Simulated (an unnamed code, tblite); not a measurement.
# Ga(OH)3 (GaH3O3): charged states by level of theory

Aim: the energy of removing and adding an electron for Ga(OH)3 (GaH3O3), by energy differences, and how well orbital energies stand in for it.

The runs use the unnamed code, Gaussian basis; as each input shows.

Levels to be run: charge +1 doublet, at the geometry of the singlet (PBE0-D4/def2-TZVP, PBE-D4/def2-TZVP, r2SCAN-D4/def2-TZVP, LC-ωPBE(0.10)/def2-TZVP, LC-ωPBE(0.15)/def2-TZVP, LC-ωPBE(0.20)/def2-TZVP, LC-ωPBE(0.30)/def2-TZVP); charge -1 doublet, at the geometry of the singlet (PBE0-D4/def2-TZVPD, PBE-D4/def2-TZVPD, r2SCAN-D4/def2-TZVPD, LC-ωPBE(0.10)/def2-TZVP, LC-ωPBE(0.15)/def2-TZVP, LC-ωPBE(0.20)/def2-TZVP, LC-ωPBE(0.30)/def2-TZVP); the starting singlet's energies come from earlier runs.

## Step 1: The geometry

The geometry is that of the singlet, from an earlier relaxation (PBE-D4/def2-SVP).

7 atoms, charge 0, spin multiplicity 1.

Atoms are counted from 1 here; the program's logs count them from 0.

Bond lengths: Ga1–O2 1.796 Å, Ga1–O4 1.796 Å, Ga1–O6 1.796 Å, O2–H3 0.975 Å, O4–H5 0.975 Å, O6–H7 0.975 Å. Angles: O2–Ga1–O4 120.0°, O2–Ga1–O6 120.0°, O4–Ga1–O6 120.0°, Ga1–O2–H3 110.4°, Ga1–O4–H5 110.4°, Ga1–O6–H7 110.4°.

## Step 2: Charge +1 doublet at the fixed geometry, first pass, PBE0-D4/def2-SVP

in.yaml

```yaml
crystal:
  periodic: [false, false, false]
  atoms:
    - {symbol: Ga, position_ang: [-0.000014, 0.000018, -0.000044]}
    - {symbol: O, position_ang: [1.689628, 0.356598, 0.493047]}
    - {symbol: H, position_ang: [2.245920, -0.439295, 0.400207]}
    - {symbol: O, position_ang: [-1.247177, 1.290301, 0.070192]}
    - {symbol: H, position_ang: [-0.856461, 2.123332, 0.394119]}
    - {symbol: O, position_ang: [-0.442438, -1.646836, -0.563345]}
    - {symbol: H, position_ang: [-1.389458, -1.684108, -0.794186]}
basis:
  gaussian: {orbitals: def2-SVP}
total_charge: 1
magnetization: {spin_polarized: true, initial_magnetization: 1}
hamiltonian: {xc: pbe0, dispersion: d4}
output: {orbitals: {seedname: orbitals}}
```

Started as:

```bash
dft run in.yaml --threads 4 --pin off --events-out ev --progress --plain --max-ram 3916MiB
```

Standard output:

```text
Functional definition: PBE0
  name "PBE0"
  cite "Adamo & Barone, J. Chem. Phys. 110, 6158 (1999) doi:10.1063/1.478522"
  cite "Perdew, Burke & Ernzerhof, Phys. Rev. Lett. 77, 3865 (1996) doi:10.1103/PhysRevLett.77.3865"
  parent pbe
  parameter a = 0.25
  parameter kappa = 0.804
  parameter beta = 0.06672455060314922
  exchange = (1 - a)*pbe_x(kappa = kappa, mu = beta*pi^2/3) + a*exact_x
  correlation = pbe_c(beta = beta)
862 factors; integrals over basis functions are off by at most 1.0e-3 eV
mean field evaluation 1: about -58516.7566 eV, gradient 7.0e1 eV
mean field evaluation 2: about -58466.5825 eV, gradient 1.2e2 eV
mean field evaluation 4: about -58529.5993 eV, gradient 3.1e1 eV
mean field evaluation 8: about -58534.0572 eV, gradient 2.1e0 eV
mean field evaluation 16: about -58534.1775 eV, gradient 3.5e-2 eV
mean field evaluation 32: about -58534.1775 eV, gradient 1.8e-5 eV
mean field evaluation 64: about -58534.1775 eV, gradient 5.4e-6 eV
mean field -58534.17750964 eV, -2151.0913475886 hartree, gradient 1.8e-5 eV, S^2 0.764687; 7 other end points of the search recorded, 0 dependent functions left out
reference -58534.17753706 eV, -2151.0913485965 hartree; 29, 28 occupied and 60, 61 virtual orbitals, 862 factors
Total energy: -58534.25645536 eV, -2151.0942487904 hartree
```

It took 7 s on 4 threads of Arm Neoverse V1, shared host.

Report: HOMO -14.40 eV, LUMO -13.43 eV (over both spins); ⟨S²⟩ 0.765 (pure: 0.75).

## Step 3: Charge +1 doublet at the fixed geometry, PBE0-D4/def2-TZVP

start.molden holds the orbitals of an earlier run on this state, given as this run's starting guess.

Changes to in.yaml since step 2:

```diff
@@ -11,3 +11,3 @@
 basis:
-  gaussian: {orbitals: def2-SVP}
+  gaussian: {orbitals: def2-TZVP, initial_orbitals: start.molden}
 total_charge: 1
@@ -15,2 +15,3 @@
 hamiltonian: {xc: pbe0, dispersion: d4}
+scf: {omitted_lower_state_checks: [starts]}
 output: {orbitals: {seedname: orbitals}}
```

Launched as before.

Standard output:

```text
Functional definition: PBE0
  name "PBE0"
  cite "Adamo & Barone, J. Chem. Phys. 110, 6158 (1999) doi:10.1063/1.478522"
  cite "Perdew, Burke & Ernzerhof, Phys. Rev. Lett. 77, 3865 (1996) doi:10.1103/PhysRevLett.77.3865"
  parent pbe
  parameter a = 0.25
  parameter kappa = 0.804
  parameter beta = 0.06672455060314922
  exchange = (1 - a)*pbe_x(kappa = kappa, mu = beta*pi^2/3) + a*exact_x
  correlation = pbe_c(beta = beta)
these checks for a lower state are left out or cut short: starts
998 factors; their error is unknown
mean field evaluation 1: about -58544.6074 eV, gradient 1.3e2 eV
mean field evaluation 2: about -58548.2742 eV, gradient 4.2e0 eV
mean field evaluation 4: about -58548.5551 eV, gradient 2.4e-1 eV
mean field evaluation 8: about -58548.5553 eV, gradient 1.7e-5 eV
mean field -58548.55529640 eV, -2151.6197215064 hartree, gradient 2.0e-5 eV, S^2 0.765049; 0 other end points of the search recorded, 0 dependent functions left out
reference -58548.55532245 eV, -2151.6197224638 hartree; 29, 28 occupied and 130, 131 virtual orbitals, 998 factors
Total energy: -58548.63424075 eV, -2151.6226226577 hartree
Checks for a lower state left out: starts
```

It took 4.8 s on 4 threads of Arm Neoverse V1, shared host.

Report: HOMO -14.45 eV, LUMO -13.47 eV (over both spins); ⟨S²⟩ 0.765 (pure: 0.75).

## Step 4: Charge +1 doublet at the fixed geometry, PBE-D4/def2-TZVP

Changes to in.yaml since step 3:

```diff
@@ -14,3 +14,3 @@
 magnetization: {spin_polarized: true, initial_magnetization: 1}
-hamiltonian: {xc: pbe0, dispersion: d4}
+hamiltonian: {xc: pbe, dispersion: d4}
 scf: {omitted_lower_state_checks: [starts]}
```

Launched as before.

Standard output:

```text
Functional definition: PBE
  name "PBE"
  cite "Perdew, Burke & Ernzerhof, Phys. Rev. Lett. 77, 3865 (1996) doi:10.1103/PhysRevLett.77.3865"
  parent pbe
  parameter kappa = 0.804
  parameter beta = 0.06672455060314922
  exchange = pbe_x(kappa = kappa, mu = beta*pi^2/3)
  correlation = pbe_c(beta = beta)
these checks for a lower state are left out or cut short: starts
953 factors; their error is unknown
mean field evaluation 1: about -58548.1789 eV, gradient 8.2e0 eV
mean field evaluation 2: about -58548.3590 eV, gradient 2.7e-1 eV
mean field evaluation 4: about -58548.3441 eV, gradient 2.4e-1 eV
mean field evaluation 8: about -58548.3442 eV, gradient 1.4e-5 eV
mean field -58548.34422381 eV, -2151.6119647319 hartree, gradient 1.4e-5 eV, S^2 0.754081; 0 other end points of the search recorded, 0 dependent functions left out
reference -58548.34425859 eV, -2151.6119660100 hartree; 29, 28 occupied and 130, 131 virtual orbitals, 953 factors
Total energy: -58548.43803470 eV, -2151.6154122185 hartree
Checks for a lower state left out: starts
```

Run time: 2.2 s. Hardware: 4 threads of Arm Neoverse V1, shared host.

From the report: HOMO -13.64 eV, LUMO -13.88 eV (over both spins; with the spin held, an empty level of the minority spin lies below the top filled one); ⟨S²⟩ 0.754 (pure: 0.75).

## Step 5: Charge +1 doublet at the fixed geometry, r2SCAN-D4/def2-TZVP

Changes to in.yaml since step 4:

```diff
@@ -14,3 +14,3 @@
 magnetization: {spin_polarized: true, initial_magnetization: 1}
-hamiltonian: {xc: pbe, dispersion: d4}
+hamiltonian: {xc: r2scan, dispersion: d4}
 scf: {omitted_lower_state_checks: [starts]}
```

Same command.

Standard output:

```text
Functional definition: r2SCAN
  name "r2SCAN"
  cite "Furness, Kaplan, Ning, Perdew & Sun, J. Phys. Chem. Lett. 11, 8208 (2020) doi:10.1021/acs.jpclett.0c02405"
  cite "Furness, Kaplan, Ning, Perdew & Sun, J. Phys. Chem. Lett. 11, 9248 (2020) doi:10.1021/acs.jpclett.0c03077"
  parent r2scan
  parameter k0 = 0.174
  parameter k1 = 0.065
  parameter a1 = 4.9479
  exchange = r2scan_x(k0 = k0, k1 = k1, a1 = a1)
  correlation = r2scan_c
these checks for a lower state are left out or cut short: starts
953 factors; their error is unknown
mean field evaluation 1: about -58559.2031 eV, gradient 4.7e0 eV
mean field evaluation 2: about -58559.2528 eV, gradient 1.0e-1 eV
mean field evaluation 4: about -58559.2326 eV, gradient 3.1e-3 eV
mean field evaluation 8: about -58559.2326 eV, gradient 8.3e-5 eV
mean field -58559.23263254 eV, -2152.0121063723 hartree, gradient 3.7e-5 eV, S^2 0.758787; 0 other end points of the search recorded, 0 dependent functions left out
reference -58559.23264395 eV, -2152.0121067916 hartree; 29, 28 occupied and 130, 131 virtual orbitals, 953 factors
Total energy: -58559.25434718 eV, -2152.0129043708 hartree
Checks for a lower state left out: starts
```

Run time: 6 s. Hardware: 4 threads of Arm Neoverse V1, shared host.

Report: HOMO -13.73 eV, LUMO -13.94 eV (over both spins; with the spin held, an empty level of the minority spin lies below the top filled one); ⟨S²⟩ 0.759 (pure: 0.75).

## Step 6: Charge +1 doublet at the fixed geometry, LC-ωPBE(0.10)/def2-TZVP

Changes to in.yaml since step 5:

```diff
@@ -14,3 +14,3 @@
 magnetization: {spin_polarized: true, initial_magnetization: 1}
-hamiltonian: {xc: r2scan, dispersion: d4}
+hamiltonian: {xc: {name: LC-wPBE, parameters: {omega: 0.1/bohr}}}
 scf: {omitted_lower_state_checks: [starts]}
```

The command is unchanged.

Standard output, shortened:

```text
Functional definition: LC-wPBE
  name "LC-wPBE"
  cite "Vydrov & Scuseria, J. Chem. Phys. 125, 234109 (2006) doi:10.1063/1.2409292"
  cite "Heyd & Scuseria, J. Chem. Phys. 120, 7274 (2004) doi:10.1063/1.1668634"
  cite "Ernzerhof & Perdew, J. Chem. Phys. 109, 3313 (1998) doi:10.1063/1.476928"
  cite "Perdew, Burke & Ernzerhof, Phys. Rev. Lett. 77, 3865 (1996) doi:10.1103/PhysRevLett.77.3865"
  parent pbe
[...]
  with omega = 0.1/bohr from the input
[...]
953 factors; their error is unknown
71 factors; integrals over basis functions are off by at most 2.6e-7 eV
[...]
mean field -58549.30069085 eV, -2151.6471142472 hartree, gradient 1.2e-5 eV, S^2 0.754521; 0 other end points of the search recorded, 0 dependent functions left out
reference -58549.30069096 eV, -2151.6471142512 hartree; 29, 28 occupied and 130, 131 virtual orbitals, 953 factors
Total energy: -58549.30069096 eV, -2151.6471142512 hartree
Checks for a lower state left out: starts
```

Wall time 3.7 s (4 threads of Arm Neoverse V1, shared host).

HOMO -15.07 eV, LUMO -12.58 eV (over both spins); ⟨S²⟩ 0.755 (pure: 0.75).

## Step 7: Charge +1 doublet at the fixed geometry, LC-ωPBE(0.15)/def2-TZVP

Changes to in.yaml since step 6:

```diff
@@ -14,3 +14,3 @@
 magnetization: {spin_polarized: true, initial_magnetization: 1}
-hamiltonian: {xc: {name: LC-wPBE, parameters: {omega: 0.1/bohr}}}
+hamiltonian: {xc: {name: LC-wPBE, parameters: {omega: 0.15/bohr}}}
 scf: {omitted_lower_state_checks: [starts]}
```

Launched as before.

Standard output, shortened:

```text
Functional definition: LC-wPBE
  name "LC-wPBE"
  cite "Vydrov & Scuseria, J. Chem. Phys. 125, 234109 (2006) doi:10.1063/1.2409292"
  cite "Heyd & Scuseria, J. Chem. Phys. 120, 7274 (2004) doi:10.1063/1.1668634"
  cite "Ernzerhof & Perdew, J. Chem. Phys. 109, 3313 (1998) doi:10.1063/1.476928"
  cite "Perdew, Burke & Ernzerhof, Phys. Rev. Lett. 77, 3865 (1996) doi:10.1103/PhysRevLett.77.3865"
  parent pbe
[...]
  with omega = 0.15/bohr from the input
[...]
953 factors; their error is unknown
116 factors; integrals over basis functions are off by at most 7.8e-7 eV
[...]
mean field -58549.49178044 eV, -2151.6541366604 hartree, gradient 1.9e-5 eV, S^2 0.755507; 0 other end points of the search recorded, 0 dependent functions left out
reference -58549.49178049 eV, -2151.6541366621 hartree; 29, 28 occupied and 130, 131 virtual orbitals, 953 factors
Total energy: -58549.49178049 eV, -2151.6541366621 hartree
Checks for a lower state left out: starts
```

Wall time 3.8 s (4 threads of Arm Neoverse V1, shared host).

HOMO -15.58 eV, LUMO -12.22 eV (over both spins); ⟨S²⟩ 0.756 (pure: 0.75).

## Step 8: Charge +1 doublet at the fixed geometry, LC-ωPBE(0.20)/def2-TZVP

Changes to in.yaml since step 7:

```diff
@@ -14,3 +14,3 @@
 magnetization: {spin_polarized: true, initial_magnetization: 1}
-hamiltonian: {xc: {name: LC-wPBE, parameters: {omega: 0.15/bohr}}}
+hamiltonian: {xc: {name: LC-wPBE, parameters: {omega: 0.2/bohr}}}
 scf: {omitted_lower_state_checks: [starts]}
```

The command is unchanged.

Standard output, shortened:

```text
Functional definition: LC-wPBE
  name "LC-wPBE"
  cite "Vydrov & Scuseria, J. Chem. Phys. 125, 234109 (2006) doi:10.1063/1.2409292"
  cite "Heyd & Scuseria, J. Chem. Phys. 120, 7274 (2004) doi:10.1063/1.1668634"
  cite "Ernzerhof & Perdew, J. Chem. Phys. 109, 3313 (1998) doi:10.1063/1.476928"
  cite "Perdew, Burke & Ernzerhof, Phys. Rev. Lett. 77, 3865 (1996) doi:10.1103/PhysRevLett.77.3865"
  parent pbe
[...]
  with omega = 0.2/bohr from the input
[...]
953 factors; their error is unknown
135 factors; integrals over basis functions are off by at most 2.1e-6 eV
[...]
mean field -58549.72172554 eV, -2151.6625869867 hartree, gradient 3.4e-5 eV, S^2 0.757208; 0 other end points of the search recorded, 0 dependent functions left out
reference -58549.72172556 eV, -2151.6625869876 hartree; 29, 28 occupied and 130, 131 virtual orbitals, 953 factors
Total energy: -58549.72172556 eV, -2151.6625869876 hartree
Checks for a lower state left out: starts
```

Run time: 6 s. Hardware: 4 threads of Arm Neoverse V1, shared host.

Report: HOMO -15.96 eV, LUMO -12.06 eV (over both spins); ⟨S²⟩ 0.757 (pure: 0.75).

## Step 9: Charge +1 doublet at the fixed geometry, LC-ωPBE(0.30)/def2-TZVP

Changes to in.yaml since step 8:

```diff
@@ -14,3 +14,3 @@
 magnetization: {spin_polarized: true, initial_magnetization: 1}
-hamiltonian: {xc: {name: LC-wPBE, parameters: {omega: 0.2/bohr}}}
+hamiltonian: {xc: {name: LC-wPBE, parameters: {omega: 0.3/bohr}}}
 scf: {omitted_lower_state_checks: [starts]}
```

Same command.

Standard output, shortened:

```text
Functional definition: LC-wPBE
  name "LC-wPBE"
  cite "Vydrov & Scuseria, J. Chem. Phys. 125, 234109 (2006) doi:10.1063/1.2409292"
  cite "Heyd & Scuseria, J. Chem. Phys. 120, 7274 (2004) doi:10.1063/1.1668634"
  cite "Ernzerhof & Perdew, J. Chem. Phys. 109, 3313 (1998) doi:10.1063/1.476928"
  cite "Perdew, Burke & Ernzerhof, Phys. Rev. Lett. 77, 3865 (1996) doi:10.1103/PhysRevLett.77.3865"
  parent pbe
[...]
  with omega = 0.3/bohr from the input
[...]
953 factors; their error is unknown
225 factors; integrals over basis functions are off by at most 9.7e-6 eV
[...]
mean field -58550.27928885 eV, -2151.6830770607 hartree, gradient 2.2e-6 eV, S^2 0.762236; 0 other end points of the search recorded, 0 dependent functions left out
reference -58550.27928886 eV, -2151.6830770610 hartree; 29, 28 occupied and 130, 131 virtual orbitals, 953 factors
Total energy: -58550.27928886 eV, -2151.6830770610 hartree
Checks for a lower state left out: starts
```

Run time: 6.5 s. Hardware: 4 threads of Arm Neoverse V1, shared host.

HOMO -16.44 eV, LUMO -12.07 eV (over both spins); ⟨S²⟩ 0.762 (pure: 0.75).

## Step 10: Vertical ionisation energy

Charged state less starting state, singlet to doublet; the starting state's energies are those of its earlier runs.

```tsv
level	vertical ionisation energy (eV)	time
PBE-D4/def2-TZVP	+10.58	3.5 s
r2SCAN-D4/def2-TZVP	+10.81	8.3 s
PBE0-D4/def2-TZVP	+11.23	6.3 s
```

Times add the two runs; a level without a time comes out of a correlated run.

Beside −ε(HOMO) of the starting state:

```tsv
level	−ε(HOMO) (eV)	by difference (eV)	mismatch (eV)
PBE-D4/def2-TZVP	7.21	10.58	-3.36
r2SCAN-D4/def2-TZVP	7.61	10.81	-3.20
PBE0-D4/def2-TZVP	8.95	11.23	-2.28
```

Tuning ω of LC-ωPBE, so that −ε(HOMO) meets the ionisation energy:

```tsv
ω (1/bohr)	−ε(HOMO) (eV)	by difference (eV)
0.1	8.72	10.67
0.15	9.40	10.83
0.2	10.02	11.06
0.3	11.06	11.57
```

## Step 11: Charge -1 doublet at the fixed geometry, first pass, PBE0-D4/def2-SVP

Changes to in.yaml since step 9:

```diff
@@ -11,7 +11,6 @@
 basis:
-  gaussian: {orbitals: def2-TZVP, initial_orbitals: start.molden}
-total_charge: 1
+  gaussian: {orbitals: def2-SVP}
+total_charge: -1
 magnetization: {spin_polarized: true, initial_magnetization: 1}
-hamiltonian: {xc: {name: LC-wPBE, parameters: {omega: 0.3/bohr}}}
-scf: {omitted_lower_state_checks: [starts]}
+hamiltonian: {xc: pbe0, dispersion: d4}
 output: {orbitals: {seedname: orbitals}}
```

The command is unchanged.

Standard output:

```text
Functional definition: PBE0
  name "PBE0"
  cite "Adamo & Barone, J. Chem. Phys. 110, 6158 (1999) doi:10.1063/1.478522"
  cite "Perdew, Burke & Ernzerhof, Phys. Rev. Lett. 77, 3865 (1996) doi:10.1103/PhysRevLett.77.3865"
  parent pbe
  parameter a = 0.25
  parameter kappa = 0.804
  parameter beta = 0.06672455060314922
  exchange = (1 - a)*pbe_x(kappa = kappa, mu = beta*pi^2/3) + a*exact_x
  correlation = pbe_c(beta = beta)
862 factors; integrals over basis functions are off by at most 1.0e-3 eV
mean field evaluation 1: about -58540.0060 eV, gradient 3.4e1 eV
mean field evaluation 2: about -58532.8049 eV, gradient 5.8e1 eV
mean field evaluation 4: about -58544.0575 eV, gradient 1.1e0 eV
mean field evaluation 8: about -58544.1649 eV, gradient 5.8e-2 eV
mean field evaluation 16: about -58544.1650 eV, gradient 1.5e-4 eV
mean field -58544.16497466 eV, -2151.4583801584 hartree, gradient 2.7e-5 eV, S^2 0.752679; 2 other end points of the search recorded, 0 dependent functions left out
reference -58544.16500810 eV, -2151.4583813873 hartree; 30, 29 occupied and 59, 60 virtual orbitals, 862 factors
Total energy: -58544.27202873 eV, -2151.4623143229 hartree
```

It took 1.7 s on 4 threads of Arm Neoverse V1, shared host.

From the report: HOMO 2.91 eV, LUMO 4.89 eV (over both spins); ⟨S²⟩ 0.753 (pure: 0.75). Doubts: highest occupied level lies above zero.

## Step 12: Charge -1 doublet at the fixed geometry, PBE0-D4/def2-TZVPD

Changes to in.yaml since step 11:

```diff
@@ -11,3 +11,3 @@
 basis:
-  gaussian: {orbitals: def2-SVP}
+  gaussian: {orbitals: def2-TZVPD, initial_orbitals: start.molden}
 total_charge: -1
@@ -15,2 +15,3 @@
 hamiltonian: {xc: pbe0, dispersion: d4}
+scf: {omitted_lower_state_checks: [starts]}
 output: {orbitals: {seedname: orbitals}}
```

Same command.

Standard output:

```text
Functional definition: PBE0
  name "PBE0"
  cite "Adamo & Barone, J. Chem. Phys. 110, 6158 (1999) doi:10.1063/1.478522"
  cite "Perdew, Burke & Ernzerhof, Phys. Rev. Lett. 77, 3865 (1996) doi:10.1103/PhysRevLett.77.3865"
  parent pbe
  parameter a = 0.25
  parameter kappa = 0.804
  parameter beta = 0.06672455060314922
  exchange = (1 - a)*pbe_x(kappa = kappa, mu = beta*pi^2/3) + a*exact_x
  correlation = pbe_c(beta = beta)
these checks for a lower state are left out or cut short: starts
1129 factors; their error is unknown
mean field evaluation 1: about -58554.4035 eV, gradient 1.3e2 eV
mean field evaluation 2: about -58558.8260 eV, gradient 6.2e0 eV
mean field evaluation 4: about -58559.7369 eV, gradient 2.0e-2 eV
mean field evaluation 8: about -58559.9227 eV, gradient 2.0e-5 eV
mean field -58559.92268234 eV, -2152.0374652348 hartree, gradient 2.0e-5 eV, S^2 0.751175; 0 other end points of the search recorded, 0 dependent functions left out
reference -58559.92271505 eV, -2152.0374664367 hartree; 30, 29 occupied and 171, 172 virtual orbitals, 1129 factors
Total energy: -58560.02973568 eV, -2152.0413993723 hartree
Checks for a lower state left out: starts
```

It took 5.5 s on 4 threads of Arm Neoverse V1, shared host; peak memory 0.66 GiB.

From the report: HOMO 1.29 eV, LUMO 2.67 eV (over both spins); ⟨S²⟩ 0.751 (pure: 0.75). Doubts: highest occupied level lies above zero.

## Step 13: Charge -1 doublet at the fixed geometry, PBE-D4/def2-TZVPD

Changes to in.yaml since step 12:

```diff
@@ -14,3 +14,3 @@
 magnetization: {spin_polarized: true, initial_magnetization: 1}
-hamiltonian: {xc: pbe0, dispersion: d4}
+hamiltonian: {xc: pbe, dispersion: d4}
 scf: {omitted_lower_state_checks: [starts]}
```

Same command.

Standard output:

```text
Functional definition: PBE
  name "PBE"
  cite "Perdew, Burke & Ernzerhof, Phys. Rev. Lett. 77, 3865 (1996) doi:10.1103/PhysRevLett.77.3865"
  parent pbe
  parameter kappa = 0.804
  parameter beta = 0.06672455060314922
  exchange = pbe_x(kappa = kappa, mu = beta*pi^2/3)
  correlation = pbe_c(beta = beta)
these checks for a lower state are left out or cut short: starts
1081 factors; their error is unknown
mean field evaluation 1: about -58559.1260 eV, gradient 8.3e0 eV
mean field evaluation 2: about -58559.2828 eV, gradient 1.9e-1 eV
mean field evaluation 4: about -58559.2589 eV, gradient 4.1e-3 eV
mean field -58559.25893986 eV, -2152.0130731484 hartree, gradient 7.3e-5 eV, S^2 0.750711; 0 other end points of the search recorded, 0 dependent functions left out
reference -58559.25898356 eV, -2152.0130747545 hartree; 30, 29 occupied and 171, 172 virtual orbitals, 1081 factors
Total energy: -58559.38590561 eV, -2152.0177390537 hartree
Checks for a lower state left out: starts
```

It took 3.6 s on 4 threads of Arm Neoverse V1, shared host.

HOMO 1.66 eV, LUMO 2.03 eV (over both spins); ⟨S²⟩ 0.751 (pure: 0.75). Doubts: highest occupied level lies above zero.

## Step 14: Charge -1 doublet at the fixed geometry, r2SCAN-D4/def2-TZVPD

Changes to in.yaml since step 13:

```diff
@@ -14,3 +14,3 @@
 magnetization: {spin_polarized: true, initial_magnetization: 1}
-hamiltonian: {xc: pbe, dispersion: d4}
+hamiltonian: {xc: r2scan, dispersion: d4}
 scf: {omitted_lower_state_checks: [starts]}
```

The command is unchanged.

Standard output:

```text
Functional definition: r2SCAN
  name "r2SCAN"
  cite "Furness, Kaplan, Ning, Perdew & Sun, J. Phys. Chem. Lett. 11, 8208 (2020) doi:10.1021/acs.jpclett.0c02405"
  cite "Furness, Kaplan, Ning, Perdew & Sun, J. Phys. Chem. Lett. 11, 9248 (2020) doi:10.1021/acs.jpclett.0c03077"
  parent r2scan
  parameter k0 = 0.174
  parameter k1 = 0.065
  parameter a1 = 4.9479
  exchange = r2scan_x(k0 = k0, k1 = k1, a1 = a1)
  correlation = r2scan_c
these checks for a lower state are left out or cut short: starts
1081 factors; their error is unknown
mean field evaluation 1: about -58570.1795 eV, gradient 4.6e0 eV
mean field evaluation 2: about -58570.2185 eV, gradient 6.6e-2 eV
mean field evaluation 4: about -58570.1900 eV, gradient 2.9e-4 eV
mean field -58570.19003931 eV, -2152.4147836439 hartree, gradient 1.5e-5 eV, S^2 0.751860; 0 other end points of the search recorded, 0 dependent functions left out
reference -58570.19006825 eV, -2152.4147847074 hartree; 30, 29 occupied and 171, 172 virtual orbitals, 1081 factors
Total energy: -58570.22015190 eV, -2152.4158902612 hartree
Checks for a lower state left out: starts
```

Run time: 8 s. Hardware: 4 threads of Arm Neoverse V1, shared host.

From the report: HOMO 1.61 eV, LUMO 2.33 eV (over both spins); ⟨S²⟩ 0.752 (pure: 0.75). Doubts: highest occupied level lies above zero.

(Part 1 of 2 ends here.)
